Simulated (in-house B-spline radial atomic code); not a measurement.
# As⁴⁺: RPA and G0W0 on different mean-field starts

G0W0 and RPA are one-shot methods. How much does the choice of start matter for As⁴⁺?

Method: RPA, second order, AC-SOSEX and G0W0 (contour deformation) on a non-relativistic mean field, all electrons; no spin-orbit coupling, Breit or QED terms. Code: an in-house B-spline radial atomic code, version 1.

**1. The system**

| Item | Value |
| --- | --- |
| element | arsenic (Z = 33) |
| charge | +4 |
| electrons | 29 |
| configuration | [Ar] 3d10 4s1 |
| next ion, run as well | [Ar] 3d10 |
| Hamiltonian | non-relativistic, point nucleus |
| starts | Hartree-Fock, LDA (VWN5), PBE, PBE0, r2SCAN, HSE06, B3LYP, SCAN, TPSS, BHandHLYP, CAM-B3LYP, LC-ωPBE, ωB97X, PBEsol, BLYP, r2SCAN0, exchange-only LDA |

The outer shells:

As4+
```
[Ar] core
3d [↑↓][↑↓][↑↓][↑↓][↑↓]
4s [↑ ]
```

**2. Hartree-Fock start**

The run's settings:

```ini
Z = 33
electrons = 29.0
configuration = [Ar] 3d10 4s1
hamiltonian = nr
method = hf
lmax = 9
spin_polarised = True
box_radius = 11.96
intervals = 51
```

The run is started by

```console
python run_gw.py task.json out
```

The settings of every run stand in task.json; they run in order.

The runs that follow: LDA (VWN5) start; PBE start; PBE0 start; r2SCAN start; HSE06 start; B3LYP start; SCAN start; TPSS start; BHandHLYP start; CAM-B3LYP start; LC-ωPBE start; ωB97X start; PBEsol start; BLYP start; r2SCAN0 start; Exchange-only LDA start.

What does the calculation give? Wanted: highest level, mean field; highest level, G0W0; RPA correlation energy; RPA+SOSEX.

The runs gave:

```
                                       quantity                                                                 value
highest level, mean field (range over the runs)                                                   -61.28 to -56.24 eV
      highest level, G0W0 (range over the runs)                                                   -63.02 to -62.37 eV
                         RPA correlation energy                                              -2.193 to -2.003 hartree
                                      RPA+SOSEX                                            -1.5119 to -1.3828 hartree
          measured ionisation energy (4s shell)  62.770 ± 0.06 eV (NIST Atomic Spectra Database, ionization energies)
            G0W0 removal energy less that value                                                   -0.396 to +0.249 eV
```

The starts spread the highest level over 5.04 eV; after G0W0 0.64 eV remain, 13 % of that. Starts without exact exchange bind the level too weakly, through self-interaction, and G0W0 pulls it down by 5.4 to 6.8 eV. The RPA energy is largest in size on exchange-only LDA and smallest on Hartree-Fock, 8.7 % apart; over the runs it loosely follows the gap of the start, as smaller excitation energies give more correlation. Against the measured ionisation energy, 62.770 ± 0.06 eV, G0W0 is nearest on CAM-B3LYP (0.000 eV) and farthest on Hartree-Fock (-0.40 eV). Relativity, left out here, binds an s electron more tightly: it would raise the computed values, so agreement here owes something to cancelling errors. Read as a removal energy, the bare PBE level is off by -5.88 eV (-9.4 %) and the nearest bare level, LC-ωPBE's, by -1.49 eV. As differences of total energies the mean miss over the starts is 0.45 eV for mean field, 0.31 eV for RPA, 1.0 eV for RPA+SOSEX.

**Sources of the measured values.**

NIST Atomic Spectra Database, ionization energies reports: ionisation energy of As⁴⁺ 62.77 ± 0.06 eV.

Cost: 17 timed runs behind this took 2.9 to 3.6 s of wall time each (median 3.2 s), on one thread of Intel Xeon Platinum 8488C (Sapphire Rapids). The hosts were shared, so the times are rough.
